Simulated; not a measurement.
# MgGeH (quartet): trial inputs and their diagnosis at distance Mg2–H3 = 3.095 Å

2 inputs are run for MgGeH (quartet) as typed; the log has to tell whether the result can be used and what must change.

Program: an electronic-structure code, Gaussian basis. Level of theory: the settings change from run to run. These are calculated values, not measurements.

18 further runs of the same task are left out: 15 that didn't finish, 3 set aside as unsound or not needed.

### Step 1. What is computed

The geometry derives from a PBE0/def2-TZVP stationary point (not a proven minimum). One bond is set to the value named and the two fragments are kept rigid. No spin-orbit coupling is included. 

3 atoms, charge 0, spin multiplicity 4.

Atoms are counted from 1 here; the program's logs count them from 0.

Bond lengths: Ge1–Mg2 2.553 Å.

### Step 2. Try 1

The input, in.yaml:

```yaml
crystal:
  periodic: [false, false, false]
  atoms:
    - {symbol: Ge, position_ang: [0.000000, 0.000000, -2.733412]}
    - {symbol: Mg, position_ang: [0.000000, 0.000000, -0.180794]}
    - {symbol: H, position_ang: [0.000000, 0.000000, 2.914206]}
basis:
  gaussian: {orbitals: 6-31G, fitting: {mean_field: def2-universal-jkfit}}
magnetization: {spin_polarized: false, initial_magnetization: 3}
correlation: {active_space: {window: {electrons: 5, orbitals: 5}, places: [1, 2]}}
```

On the command line:

```console
> dft run in.yaml --threads 1 --pin off --events-out ev --progress --plain --max-ram 2393MiB
```

Standard output:

```text
Error: invalid value for `correlation.active_space`: name one of window, places and ras
```

It took 0.03 s on 1 thread of Arm Neoverse V1, shared host.

Diagnosis: The run was refused. The active space is defined twice. To mend it, keep one definition.

### Step 3. Try 2

The input, in.yaml:

```yaml
crystal:
  periodic: [false, false, false]
  atoms:
    - {symbol: Ge, position_ang: [0.000000, 0.000000, -2.733412]}
    - {symbol: Mg, position_ang: [0.000000, 0.000000, -0.180794]}
    - {symbol: H, position_ang: [0.000000, 0.000000, 2.914206]}
basis:
  gaussian: {orbitals: 6-31G, point_charges: [{charge: 0.50, position_ang: [2.815, 0.072, -0.143]}]}
magnetization: {spin_polarized: false, initial_magnetization: 3}
correlation: {method: fic_mrcisd_q, electrons: outside_noble_gas, active_space: {window: {electrons: 9, orbitals: 2}}}
accuracy: high
scf: {lower_state_search: off}
```

Launched as before.

Standard output:

```text
Functional definition: HF
  name "HF"
  cite "Fock, Z. Phys. 61, 126 (1930) doi:10.1007/BF01340294"
  parent pbe
  exchange = exact_x
  correlation = 0
these checks for a lower state are left out or cut short: stability, starts, cluster_reference, orbital_swaps, neighbouring_geometries, increment
717 factors; integrals over basis functions are off by at most 5.3e-9 eV
mean field evaluation 1: about -61907.3025 eV, gradient 5.0e0 eV
mean field evaluation 2: about -61907.3401 eV, gradient 5.0e0 eV
mean field evaluation 4: about -61908.1792 eV, gradient 1.6e0 eV
mean field evaluation 8: about -61908.2213 eV, gradient 4.9e-1 eV
mean field evaluation 16: about -61908.2312 eV, gradient 2.0e-4 eV
mean field -61908.23116159 eV, -2275.0855322820 hartree, gradient 2.5e-8 eV, S^2 3.750000; 0 other end points of the search recorded, 0 dependent functions left out
reference -61908.23116159 eV, -2275.0855322820 hartree; 24, 21 occupied and 20, 23 virtual orbitals, 717 factors
Error: 9 electrons in 2 orbitals form no window around the highest filled level of the reference
```

Run time: 0.88 s. Hardware: 1 thread of Arm Neoverse V1, shared host.

**Diagnosis.** The run stopped with an error. The active window can't be built from these electrons and orbitals. Fix: choose counts that fit the spin, the electrons and the basis.

### Step 4. Summary

```
try                level                ended                                                               cause    time
  1    CASSCF(5,5)/6-31G              refused                                   the active space is defined twice  0.03 s
  2  MRCISD+Q(9,2)/6-31G  stopped by an error  the active window can't be built from these electrons and orbitals  0.88 s
```

1 refused, 1 stopped by an error.
